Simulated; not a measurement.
# CH4BBrOSi: one molecule under many settings

Aim: run CH4BBrOSi under a spread of inputs, and see what each costs and gives.

The runs use an electronic-structure code, Gaussian basis; the settings change from run to run.

## 1. The molecule

The structure was relaxed beforehand with PBE0-D4 in a triple-zeta def2 set.

SMILES `B[SiH](Br)C=O`, 9 atoms, charge 0, spin multiplicity 1.

Atoms are counted from 1 here; the program's logs count them from 0.

Bond lengths: B1–Si2 2.001 Å, B1–H6 1.192 Å, B1–H7 1.194 Å, Si2–Br3 2.230 Å, Si2–C4 1.940 Å, Si2–H8 1.487 Å, C4–O5 1.201 Å, C4–H9 1.115 Å. Angles: Si2–B1–H6 122.5°, Si2–B1–H7 118.0°, H6–B1–H7 119.5°, B1–Si2–Br3 114.5°, B1–Si2–C4 109.9°, B1–Si2–H8 111.0°, Br3–Si2–C4 106.7°, Br3–Si2–H8 108.2°, C4–Si2–H8 106.1°, Si2–C4–O5 120.4°, Si2–C4–H9 118.8°, O5–C4–H9 120.9°.

## 2. SVWN5/def2-mTZVPP

Options: density fitting with cc-pVTZ-jkfit, a grid of angular degree 47.

File in.yaml:

```yaml
crystal:
  periodic: [false, false, false]
  atoms:
    - {symbol: B, position_ang: [0.137964, 1.416442, 0.948037]}
    - {symbol: Si, position_ang: [-0.171044, -0.489492, 0.421621]}
    - {symbol: Br, position_ang: [1.264734, -1.940938, 1.318676]}
    - {symbol: C, position_ang: [-0.023238, -0.676106, -1.503436]}
    - {symbol: O, position_ang: [-0.741824, -0.047715, -2.231667]}
    - {symbol: H, position_ang: [0.923567, 1.729543, 1.788260]}
    - {symbol: H, position_ang: [-0.488740, 2.262855, 0.385183]}
    - {symbol: H, position_ang: [-1.549861, -0.921756, 0.773649]}
    - {symbol: H, position_ang: [0.737041, -1.379235, -1.917423]}
basis:
  gaussian: {orbitals: def2-mTZVPP, fitting: {mean_field: cc-pVTZ-jkfit}, final_grid: {core_spheres: 20, valence_spheres: 16, degree: 47}}
hamiltonian: {xc: {name: SVWN5}}
output: {forces: true}
```

Launch:

```
$ dft run in.yaml --threads 4 --pin off --events-out ev --progress --plain --max-ram 10444MiB
```

Log, cut to the lines that bear on the results:

```text
Functional definition: SVWN5
  name "SVWN5"
  cite "Dirac, Proc. Camb. Phil. Soc. 26, 376 (1930) doi:10.1017/S0305004100016108"
  cite "Slater, Phys. Rev. 81, 385 (1951) doi:10.1103/PhysRev.81.385"
  cite "Vosko, Wilk & Nusair, Can. J. Phys. 58, 1200 (1980) doi:10.1139/p80-159"
[...]
685 factors; integrals over basis functions are off by at most 2.5e-1 eV
[...]
mean field -81589.82953263 eV, -2998.3709317513 hartree, gradient 2.9e-5 eV, S^2 0.000000; 0 other end points of the search recorded, 0 dependent functions left out
[...]
reference -81589.82957469 eV, -2998.3709332969 hartree; 36, 36 occupied and 109, 109 virtual orbitals, 685 factors
Total energy: -81589.82957469 eV, -2998.3709332969 hartree
Atom 0 at     0.137964     1.416442     0.948037 Å, force    -0.126425    -0.523999    -0.135059 eV/Å
Atom 1 at    -0.171044    -0.489492     0.421621 Å, force     0.281214     0.461787     0.122629 eV/Å
Atom 2 at     1.264734    -1.940938     1.318676 Å, force     0.016632    -0.046890    -0.006245 eV/Å
Atom 3 at    -0.023238    -0.676106    -1.503436 Å, force    -0.083448     0.070480     0.250591 eV/Å
Atom 4 at    -0.741824    -0.047715    -2.231667 Å, force    -0.219174     0.167267    -0.166507 eV/Å
Atom 5 at     0.923567     1.729543     1.788260 Å, force     0.173221     0.021912     0.157055 eV/Å
Atom 6 at    -0.488740     2.262855     0.385183 Å, force    -0.124427     0.146240    -0.143563 eV/Å
Atom 7 at    -1.549861    -0.921756     0.773649 Å, force    -0.179291    -0.064066    -0.012818 eV/Å
Atom 8 at     0.737041    -1.379235    -1.917423 Å, force     0.261698    -0.232731    -0.066083 eV/Å
Dipole moment:     0.052058     0.039603     0.087892 e Å
```

It took 0.9 s on 4 threads of Intel Xeon Platinum 8488C, shared host.

Largest force 0.556 eV/Å, dipole 0.53 D.

## 3. PBE0/6-31G*

Set apart from the defaults: a grid of angular degree 23, D3(BJ) with three-body dispersion.

in.yaml, as its differences from that of step 2:

```diff
@@ -13,4 +13,3 @@
 basis:
-  gaussian: {orbitals: def2-mTZVPP, fitting: {mean_field: cc-pVTZ-jkfit}, final_grid: {core_spheres: 20, valence_spheres: 16, degree: 47}}
-hamiltonian: {xc: {name: SVWN5}}
-output: {forces: true}
+  gaussian: {orbitals: "6-31G*", final_grid: {core_spheres: 8, valence_spheres: 7, degree: 23}}
+hamiltonian: {xc: {name: PBE0}, dispersion: d3bjatm}
```

Same command.

Log:

```text
Functional definition: PBE0
  name "PBE0"
  cite "Adamo & Barone, J. Chem. Phys. 110, 6158 (1999) doi:10.1063/1.478522"
  cite "Perdew, Burke & Ernzerhof, Phys. Rev. Lett. 77, 3865 (1996) doi:10.1103/PhysRevLett.77.3865"
  parent pbe
  parameter a = 0.25
  parameter kappa = 0.804
  parameter beta = 0.06672455060314922
  exchange = (1 - a)*pbe_x(kappa = kappa, mu = beta*pi^2/3) + a*exact_x
  correlation = pbe_c(beta = beta)
1036 factors; integrals over basis functions are off by at most 9.8e-4 eV
mean field evaluation 1: about -81721.5682 eV, gradient 3.6e1 eV
mean field evaluation 2: about -81712.1922 eV, gradient 7.7e1 eV
mean field evaluation 4: about -81724.1210 eV, gradient 2.9e0 eV
mean field evaluation 8: about -81724.2915 eV, gradient 3.2e-1 eV
mean field evaluation 16: about -81724.2917 eV, gradient 6.2e-5 eV
mean field -81724.29171724 eV, -3003.3123258941 hartree, gradient 2.8e-5 eV, S^2 0.000000; 0 other end points of the search recorded, 0 dependent functions left out
reference -81724.29173943 eV, -3003.3123267096 hartree; 36, 36 occupied and 71, 71 virtual orbitals, 1036 factors
Total energy: -81724.49587999 eV, -3003.3198287367 hartree
```

Wall time 0.85 s (4 threads of Intel Xeon Platinum 8488C, shared host).

## 4. r2SCAN0/def2-mTZVP

Options: charge +1, multiplicity 2, restricted open-shell orbitals, the search for lower states set to off.

in.yaml, as its differences from that of step 3:

```diff
@@ -13,3 +13,7 @@
 basis:
-  gaussian: {orbitals: "6-31G*", final_grid: {core_spheres: 8, valence_spheres: 7, degree: 23}}
-hamiltonian: {xc: {name: PBE0}, dispersion: d3bjatm}
+  gaussian: {orbitals: def2-mTZVP}
+total_charge: 1
+magnetization: {spin_polarized: false, initial_magnetization: 1}
+hamiltonian: {xc: {name: r2SCAN0}}
+scf: {lower_state_search: off}
+output: {forces: true}
```

Launched as before.

Log, cut to the lines that bear on the results:

```text
Functional definition: r2SCAN0
  name "r2SCAN0"
  cite "Bursch, Neugebauer, Ehlert & Grimme, J. Chem. Phys. 156, 134105 (2022) doi:10.1063/5.0086040"
  cite "Furness, Kaplan, Ning, Perdew & Sun, J. Phys. Chem. Lett. 11, 8208 (2020) doi:10.1021/acs.jpclett.0c02405"
  cite "Furness, Kaplan, Ning, Perdew & Sun, J. Phys. Chem. Lett. 11, 9248 (2020) doi:10.1021/acs.jpclett.0c03077"
  parent r2scan
[...]
1207 factors; integrals over basis functions are off by at most 1.1e-3 eV
[...]
mean field -81736.62600224 eV, -3003.7656025072 hartree, gradient 1.6e-6 eV, S^2 0.750000; 0 other end points of the search recorded, 0 dependent functions left out
[...]
reference -81736.62601439 eV, -3003.7656029538 hartree; 36, 35 occupied and 96, 97 virtual orbitals, 1207 factors
Total energy: -81736.62601439 eV, -3003.7656029538 hartree
Atom 0 at     0.137964     1.416442     0.948037 Å, force     0.336030     1.157303    -0.267518 eV/Å
Atom 1 at    -0.171044    -0.489492     0.421621 Å, force     0.148673    -0.829393     2.349316 eV/Å
Atom 2 at     1.264734    -1.940938     1.318676 Å, force    -0.468359     0.442670    -0.526620 eV/Å
Atom 3 at    -0.023238    -0.676106    -1.503436 Å, force    -1.026183     0.902597    -2.732417 eV/Å
Atom 4 at    -0.741824    -0.047715    -2.231667 Å, force     1.262628    -1.154443     1.459144 eV/Å
Atom 5 at     0.923567     1.729543     1.788260 Å, force    -0.224083    -0.371743    -0.066506 eV/Å
Atom 6 at    -0.488740     2.262855     0.385183 Å, force    -0.006937    -0.297850     0.049229 eV/Å
Atom 7 at    -1.549861    -0.921756     0.773649 Å, force     0.109726    -0.005481    -0.361422 eV/Å
Atom 8 at     0.737041    -1.379235    -1.917423 Å, force    -0.131495     0.156341     0.096793 eV/Å
Dipole moment:    -0.344130     0.552064    -0.768222 e Å
Checks for a lower state left out: stability, starts, cluster_reference, orbital_swaps, neighbouring_geometries, increment
```

Wall time 4.3 s (4 threads of Intel Xeon Platinum 8488C, shared host).

Largest force 3.055 eV/Å.

## 5. wPBEh/def2-SVPD

Options: multiplicity 3, high accuracy.

in.yaml, as its differences from that of step 4:

```diff
@@ -13,7 +13,5 @@
 basis:
-  gaussian: {orbitals: def2-mTZVP}
-total_charge: 1
-magnetization: {spin_polarized: false, initial_magnetization: 1}
-hamiltonian: {xc: {name: r2SCAN0}}
-scf: {lower_state_search: off}
-output: {forces: true}
+  gaussian: {orbitals: def2-SVPD}
+magnetization: {spin_polarized: true, initial_magnetization: 2}
+hamiltonian: {xc: {name: wPBEh}}
+accuracy: high
```

The command is unchanged.

Log, cut to the lines that bear on the results:

```text
Functional definition: wPBEh
  name "wPBEh"
  cite "Heyd, Scuseria & Ernzerhof, J. Chem. Phys. 118, 8207 (2003) doi:10.1063/1.1564060"
  cite "Krukau, Vydrov, Izmaylov & Scuseria, J. Chem. Phys. 125, 224106 (2006) doi:10.1063/1.2404663"
  cite "Heyd & Scuseria, J. Chem. Phys. 120, 7274 (2004) doi:10.1063/1.1668634"
  cite "Ernzerhof & Perdew, J. Chem. Phys. 109, 3313 (1998) doi:10.1063/1.476928"
  cite "Perdew, Burke & Ernzerhof, Phys. Rev. Lett. 77, 3865 (1996) doi:10.1103/PhysRevLett.77.3865"
  parent pbe
[...]
3096 factors; integrals over basis functions are off by at most 4.6e-9 eV
176 factors; integrals over basis functions are off by at most 1.7e-9 eV
[...]
mean field -81717.36854091 eV, -3003.0579038565 hartree, gradient 7.7e-8 eV, S^2 2.015347; 3 other end points of the search recorded, 0 dependent functions left out
reference -81717.36854621 eV, -3003.0579040516 hartree; 37, 35 occupied and 123, 125 virtual orbitals, 3096 factors
Total energy: -81717.36854621 eV, -3003.0579040516 hartree
```

It took 14 s on 4 threads of Intel Xeon Platinum 8488C, shared host; peak memory 1.3 GiB.

⟨S²⟩ 2.015.

## 6. PBE0/pcseg-2

Set apart from the defaults: multiplicity 3, restricted open-shell orbitals, coordinates scaled by 0.96, density fitting with cc-pVTZ-jkfit, a grid of angular degree 23.

File in.yaml:

```yaml
crystal:
  periodic: [false, false, false]
  atoms:
    - {symbol: B, position_ang: [0.132446, 1.359785, 0.910115]}
    - {symbol: Si, position_ang: [-0.164202, -0.469912, 0.404757]}
    - {symbol: Br, position_ang: [1.214145, -1.863300, 1.265929]}
    - {symbol: C, position_ang: [-0.022308, -0.649062, -1.443299]}
    - {symbol: O, position_ang: [-0.712151, -0.045806, -2.142400]}
    - {symbol: H, position_ang: [0.886624, 1.660361, 1.716730]}
    - {symbol: H, position_ang: [-0.469190, 2.172341, 0.369775]}
    - {symbol: H, position_ang: [-1.487866, -0.884886, 0.742703]}
    - {symbol: H, position_ang: [0.707559, -1.324065, -1.840726]}
basis:
  gaussian: {orbitals: pcseg-2, fitting: {mean_field: cc-pVTZ-jkfit}, final_grid: {core_spheres: 8, valence_spheres: 7, degree: 23}}
magnetization: {spin_polarized: false, initial_magnetization: 2}
hamiltonian: {xc: {name: PBE0}}
```

Same command.

Log, cut to the lines that bear on the results:

```text
Functional definition: PBE0
  name "PBE0"
  cite "Adamo & Barone, J. Chem. Phys. 110, 6158 (1999) doi:10.1063/1.478522"
  cite "Perdew, Burke & Ernzerhof, Phys. Rev. Lett. 77, 3865 (1996) doi:10.1103/PhysRevLett.77.3865"
  parent pbe
[...]
685 factors; integrals over basis functions are off by at most 8.1e-1 eV
[...]
mean field -81733.00336618 eV, -3003.6324730876 hartree, gradient 3.7e-5 eV, S^2 2.000000; 4 other end points of the search recorded, 0 dependent functions left out
reference -81733.00341021 eV, -3003.6324747058 hartree; 37, 35 occupied and 186, 188 virtual orbitals, 685 factors
Total energy: -81733.00341021 eV, -3003.6324747058 hartree
```

It took 15 s on 4 threads of Intel Xeon Platinum 8488C, shared host; peak memory 0.77 GiB.

## 7. PBEsol/def2-TZVP

Set apart from the defaults: D3(BJ) with three-body dispersion.

File in.yaml:

```yaml
crystal:
  periodic: [false, false, false]
  atoms:
    - {symbol: B, position_ang: [0.137964, 1.416442, 0.948037]}
    - {symbol: Si, position_ang: [-0.171044, -0.489492, 0.421621]}
    - {symbol: Br, position_ang: [1.264734, -1.940938, 1.318676]}
    - {symbol: C, position_ang: [-0.023238, -0.676106, -1.503436]}
    - {symbol: O, position_ang: [-0.741824, -0.047715, -2.231667]}
    - {symbol: H, position_ang: [0.923567, 1.729543, 1.788260]}
    - {symbol: H, position_ang: [-0.488740, 2.262855, 0.385183]}
    - {symbol: H, position_ang: [-1.549861, -0.921756, 0.773649]}
    - {symbol: H, position_ang: [0.737041, -1.379235, -1.917423]}
basis:
  gaussian: {orbitals: def2-TZVP}
hamiltonian: {xc: {name: PBEsol}, dispersion: d3bjatm}
output: {forces: true}
```

The command is unchanged.

Log, cut to the lines that bear on the results:

```text
Functional definition: PBEsol
  name "PBEsol"
  cite "Perdew et al., Phys. Rev. Lett. 100, 136406 (2008) doi:10.1103/PhysRevLett.100.136406"
  cite "Perdew, Burke & Ernzerhof, Phys. Rev. Lett. 77, 3865 (1996) doi:10.1103/PhysRevLett.77.3865"
  parent pbesol
[...]
1304 factors; their error is unknown
[...]
mean field -81656.22429385 eV, -3000.8108942223 hartree, gradient 5.2e-5 eV, S^2 0.000000; 0 other end points of the search recorded, 0 dependent functions left out
[...]
reference -81656.22433962 eV, -3000.8108959041 hartree; 36, 36 occupied and 166, 166 virtual orbitals, 1304 factors
Total energy: -81656.32475732 eV, -3000.8145861867 hartree
Atom 0 at     0.137964     1.416442     0.948037 Å, force    -0.107430    -0.366829    -0.085098 eV/Å
Atom 1 at    -0.171044    -0.489492     0.421621 Å, force     0.298570     0.263334     0.206609 eV/Å
Atom 2 at     1.264734    -1.940938     1.318676 Å, force     0.043052    -0.072374     0.026715 eV/Å
Atom 3 at    -0.023238    -0.676106    -1.503436 Å, force     0.114916    -0.108300     0.347111 eV/Å
Atom 4 at    -0.741824    -0.047715    -2.231667 Å, force    -0.465935     0.380646    -0.455589 eV/Å
Atom 5 at     0.923567     1.729543     1.788260 Å, force     0.192528     0.046371     0.175871 eV/Å
Atom 6 at    -0.488740     2.262855     0.385183 Å, force    -0.135898     0.182347    -0.147217 eV/Å
Atom 7 at    -1.549861    -0.921756     0.773649 Å, force    -0.234222    -0.066012     0.002848 eV/Å
Atom 8 at     0.737041    -1.379235    -1.917423 Å, force     0.294420    -0.259183    -0.071249 eV/Å
Dipole moment:     0.057444     0.038320     0.097698 e Å
```

Wall time 1.6 s (4 threads of Intel Xeon Platinum 8488C, shared host).

Largest force 0.755 eV/Å, dipole 0.57 D.

## 8. revPBE/def2-TZVPP

Set apart from the defaults: D3(BJ) with three-body dispersion.

in.yaml, as its differences from that of step 7:

```diff
@@ -13,4 +13,4 @@
 basis:
-  gaussian: {orbitals: def2-TZVP}
-hamiltonian: {xc: {name: PBEsol}, dispersion: d3bjatm}
+  gaussian: {orbitals: def2-TZVPP}
+hamiltonian: {xc: {name: revPBE}, dispersion: d3bjatm}
 output: {forces: true}
```

Same command.

Log, cut to the lines that bear on the results:

```text
Functional definition: revPBE
  name "revPBE"
  cite "Zhang & Yang, Phys. Rev. Lett. 80, 890 (1998) doi:10.1103/PhysRevLett.80.890"
  cite "Perdew, Burke & Ernzerhof, Phys. Rev. Lett. 77, 3865 (1996) doi:10.1103/PhysRevLett.77.3865"
[...]
1400 factors; their error is unknown
[...]
mean field -81741.94341025 eV, -3003.9610136474 hartree, gradient 2.5e-5 eV, S^2 0.000000; 0 other end points of the search recorded, 0 dependent functions left out
[...]
reference -81741.94346707 eV, -3003.9610157355 hartree; 36, 36 occupied and 203, 203 virtual orbitals, 1400 factors
Total energy: -81742.47093005 eV, -3003.9803996427 hartree
Atom 0 at     0.137964     1.416442     0.948037 Å, force    -0.064948    -0.081589    -0.005939 eV/Å
Atom 1 at    -0.171044    -0.489492     0.421621 Å, force     0.039166     0.216714     0.243853 eV/Å
Atom 2 at     1.264734    -1.940938     1.318676 Å, force     0.228783    -0.252288     0.156877 eV/Å
Atom 3 at    -0.023238    -0.676106    -1.503436 Å, force     0.510715    -0.456469     0.465291 eV/Å
Atom 4 at    -0.741824    -0.047715    -2.231667 Å, force    -0.790255     0.666161    -0.825588 eV/Å
Atom 5 at     0.923567     1.729543     1.788260 Å, force     0.125026     0.027427     0.102633 eV/Å
Atom 6 at    -0.488740     2.262855     0.385183 Å, force    -0.079640     0.119109    -0.094776 eV/Å
Atom 7 at    -1.549861    -0.921756     0.773649 Å, force    -0.192657    -0.044671     0.000131 eV/Å
Atom 8 at     0.737041    -1.379235    -1.917423 Å, force     0.223810    -0.194393    -0.042481 eV/Å
Dipole moment:     0.062854     0.042254     0.107530 e Å
```

Run time: 2.2 s. Hardware: 4 threads of Intel Xeon Platinum 8488C, shared host.

Largest force 1.323 eV/Å, dipole 0.63 D.

## 9. r2SCAN50/STO-3G

This run has coordinates scaled by 1.05, a point charge of 2.00 e beside it.

File in.yaml:

```yaml
crystal:
  periodic: [false, false, false]
  atoms:
    - {symbol: B, position_ang: [0.144862, 1.487265, 0.995439]}
    - {symbol: Si, position_ang: [-0.179596, -0.513966, 0.442703]}
    - {symbol: Br, position_ang: [1.327971, -2.037984, 1.384610]}
    - {symbol: C, position_ang: [-0.024399, -0.709911, -1.578608]}
    - {symbol: O, position_ang: [-0.778916, -0.050101, -2.343250]}
    - {symbol: H, position_ang: [0.969745, 1.816020, 1.877673]}
    - {symbol: H, position_ang: [-0.513177, 2.375998, 0.404442]}
    - {symbol: H, position_ang: [-1.627354, -0.967844, 0.812332]}
    - {symbol: H, position_ang: [0.773893, -1.448197, -2.013294]}
basis:
  gaussian: {orbitals: STO-3G, point_charges: [{charge: 2.00, position_ang: [5.501, 0.283, -0.030]}]}
hamiltonian: {xc: {name: r2SCAN50}}
```

The command is unchanged.

Log, cut to the lines that bear on the results:

```text
Functional definition: r2SCAN50
  name "r2SCAN50"
  cite "Bursch, Neugebauer, Ehlert & Grimme, J. Chem. Phys. 156, 134105 (2022) doi:10.1063/5.0086040"
  cite "Furness, Kaplan, Ning, Perdew & Sun, J. Phys. Chem. Lett. 11, 8208 (2020) doi:10.1021/acs.jpclett.0c02405"
  cite "Furness, Kaplan, Ning, Perdew & Sun, J. Phys. Chem. Lett. 11, 9248 (2020) doi:10.1021/acs.jpclett.0c03077"
  parent r2scan
[...]
534 factors; integrals over basis functions are off by at most 5.2e-5 eV
[...]
mean field -80844.64701584 eV, -2970.9859793620 hartree, gradient 4.9e-5 eV, S^2 0.000000; 0 other end points of the search recorded, 0 dependent functions left out
reference -80844.64701926 eV, -2970.9859794880 hartree; 36, 36 occupied and 10, 10 virtual orbitals, 534 factors
Total energy: -80844.64701926 eV, -2970.9859794880 hartree
```

Wall time 0.75 s (4 threads of Intel Xeon Platinum 8488C, shared host).

## 10. wB97/aug-cc-pVDZ

This run has unrestricted orbitals, finite nuclei.

File in.yaml:

```yaml
crystal:
  periodic: [false, false, false]
  atoms:
    - {symbol: B, position_ang: [0.137964, 1.416442, 0.948037]}
    - {symbol: Si, position_ang: [-0.171044, -0.489492, 0.421621]}
    - {symbol: Br, position_ang: [1.264734, -1.940938, 1.318676]}
    - {symbol: C, position_ang: [-0.023238, -0.676106, -1.503436]}
    - {symbol: O, position_ang: [-0.741824, -0.047715, -2.231667]}
    - {symbol: H, position_ang: [0.923567, 1.729543, 1.788260]}
    - {symbol: H, position_ang: [-0.488740, 2.262855, 0.385183]}
    - {symbol: H, position_ang: [-1.549861, -0.921756, 0.773649]}
    - {symbol: H, position_ang: [0.737041, -1.379235, -1.917423]}
basis:
  gaussian: {orbitals: aug-cc-pVDZ, nuclear_model: gaussian}
magnetization: {spin_polarized: true, initial_magnetization: 0}
hamiltonian: {xc: {name: wB97}}
output: {forces: true}
```

Launched as before.

Log, cut to the lines that bear on the results:

```text
Functional definition: wB97
  name "wB97"
  cite "Chai & Head-Gordon, J. Chem. Phys. 128, 084106 (2008) doi:10.1063/1.2834918"
  cite "Becke, J. Chem. Phys. 107, 8554 (1997) doi:10.1063/1.475007"
[...]
  # The coefficients of nought are those of the uniform gas.
[...]
      + integral(e_c_pw_opposite_spin*poly(b97_u_opposite, 1, cos1, cos2, cos3, cos4))
1624 factors; their error is unknown
785 factors; integrals over basis functions are off by at most 2.0e-5 eV
[...]
mean field -81751.36127271 eV, -3004.3071137094 hartree, gradient 6.5e-5 eV, S^2 0.000000; 0 other end points of the search recorded, 0 dependent functions left out
[...]
reference -81751.36125297 eV, -3004.3071129838 hartree; 36, 36 occupied and 132, 132 virtual orbitals, 1624 factors
Total energy: -81751.36125297 eV, -3004.3071129838 hartree
Atom 0 at     0.137964     1.416442     0.948037 Å, force     0.051248    -0.041179    -0.008439 eV/Å
Atom 1 at    -0.171044    -0.489492     0.421621 Å, force    -0.198314     0.068734    -0.147360 eV/Å
Atom 2 at     1.264734    -1.940938     1.318676 Å, force     0.163572    -0.148191     0.088071 eV/Å
Atom 3 at    -0.023238    -0.676106    -1.503436 Å, force     0.629671    -0.533906     0.709863 eV/Å
Atom 4 at    -0.741824    -0.047715    -2.231667 Å, force    -0.666639     0.594492    -0.643331 eV/Å
Atom 5 at     0.923567     1.729543     1.788260 Å, force     0.163274     0.073316     0.199105 eV/Å
Atom 6 at    -0.488740     2.262855     0.385183 Å, force    -0.144056     0.174824    -0.118340 eV/Å
Atom 7 at    -1.549861    -0.921756     0.773649 Å, force    -0.116547    -0.065358     0.059934 eV/Å
Atom 8 at     0.737041    -1.379235    -1.917423 Å, force     0.117790    -0.122732    -0.139504 eV/Å
Dipole moment:     0.082709     0.095192     0.216038 e Å
```

Run time: 9.5 s. Hardware: 4 threads of Intel Xeon Platinum 8488C, shared host; peak memory 0.72 GiB.

Largest force 1.101 eV/Å, dipole 1.20 D, ⟨S²⟩ 0.000.

## 11. All runs side by side

| level | charge | multiplicity | geometry | functions | energy (eV) | time |
| --- | --- | --- | --- | --- | --- | --- |
| SVWN5/def2-mTZVPP | 0 | 1 | relaxed | 145 | -81589.830 | 0.9 s |
| PBE0/6-31G* | 0 | 1 | relaxed | 107 | -81724.496 | 0.85 s |
| r2SCAN0/def2-mTZVP | 1 | 2 | relaxed | 132 | -81736.626 | 4.3 s |
| wPBEh/def2-SVPD | 0 | 3 | relaxed | 160 | -81717.369 | 14 s |
| PBE0/pcseg-2 | 0 | 3 | scaled | 223 | -81733.003 | 15 s |
| PBEsol/def2-TZVP | 0 | 1 | relaxed | 202 | -81656.325 | 1.6 s |
| revPBE/def2-TZVPP | 0 | 1 | relaxed | 239 | -81742.471 | 2.2 s |
| r2SCAN50/STO-3G | 0 | 1 | scaled, point charge | 46 | -80844.647 | 0.75 s |
| wB97/aug-cc-pVDZ | 0 | 1 | relaxed | 168 | -81751.361 | 9.5 s |

## 12. Summary of results

```
                                         quantity                    value
                                             runs                        9
                                         quickest  r2SCAN50/STO-3G, 0.75 s
                                          slowest       PBE0/pcseg-2, 15 s
spread of total energies, same state and geometry                 161.5 eV
                  dipole, same state and geometry           0.53 to 1.20 D
```

In words: PBE0/pcseg-2 took 20 times as long as r2SCAN50/STO-3G. The jobs differ in tasks and options as well as level. At the PBE0-D4/def2-TZVP geometry and in the same state, the sound runs without point charges leave forces up to 1.32 eV/Å (revPBE/def2-TZVPP). At that geometry and state the dipole changes by 128 % between the lowest and highest value.
